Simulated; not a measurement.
# AlAs: the cost of one run

Method: DFT r2SCAN, scalar-relativistic, plane waves, PAW.

2 further runs of the same task are left out: 2 set aside as unsound or not needed.

**1. The structure to begin with**

It takes space group P6_3/mmc (No. 194, hexagonal). The conventional cell has a = 2.501 Å, b = 2.501 Å, c = 6.874 Å, α = 90.00°, β = 90.00°, γ = 120.00°. Around B (site symmetry -6m2) lie 3 N at 1.44 Å. Around N (site symmetry -6m2) lie 3 B at 1.44 Å.

Structure file:

```cif
data_structure
_symmetry_space_group_name_H-M 'P6_3/mmc'
_symmetry_Int_Tables_number 194
_cell_length_a 2.5009
_cell_length_b 2.5009
_cell_length_c 6.8743
_cell_angle_alpha 90.000
_cell_angle_beta 90.000
_cell_angle_gamma 120.000
_cell_volume 37.24
loop_
_atom_site_label
_atom_site_type_symbol
_atom_site_symmetry_multiplicity
_atom_site_Wyckoff_symbol
_atom_site_fract_x
_atom_site_fract_y
_atom_site_fract_z
_atom_site_occupancy
B1 B 2 c 0.33333 0.66667 0.25000 1
N1 N 2 d 0.33333 0.66667 0.75000 1
```

It goes back to an entry of the Materials Project.

It is the result of an earlier relaxation at this level (volume 9.31 Å³/atom; gap on the mesh: 4.89 eV).

**2. Swap B → Al, N → As**

AlAs starts from the relaxed positions of BN, with all lengths scaled by 1.320, a guess from tabulated radii.

**3. Quick check of gap, pressure and forces (AlAs)**

input.yaml

```yaml
crystal:
  lattice:
    - [3.3007774094, 0.0, 0.0]
    - [-1.6503887047, 2.8585570887, 0.0]
    - [0.0, 0.0, 9.0727951017]
  atoms:
    - { symbol: Al, position: [0.3333333333, 0.6666666667, 0.25] }
    - { symbol: Al, position: [0.6666666667, 0.3333333333, 0.75] }
    - { symbol: As, position: [0.3333333333, 0.6666666667, 0.75] }
    - { symbol: As, position: [0.6666666667, 0.3333333333, 0.25] }
basis:
  ecutwfc: 500
kpoints:
  mp_grid: { grid: [6, 6, 2] }
hamiltonian:
  xc: r2scan
scf:
  occupations: { method: gaussian, width: 0.1 }
output:
  forces: true
  stress: true
  eigenvalues: true
```

Run with:

```bash
$ dft run input.yaml --threads 1 --pin off --max-ram 2560MiB --backend cpu --events-out ev --progress --plain --runs-dir out
```

What time and memory should one allow on 1 thread of Intel Xeon at 2.50GHz (Skylake/Cascade Lake), shared host?

About 8.7 s, with a peak of 0.55 GiB.
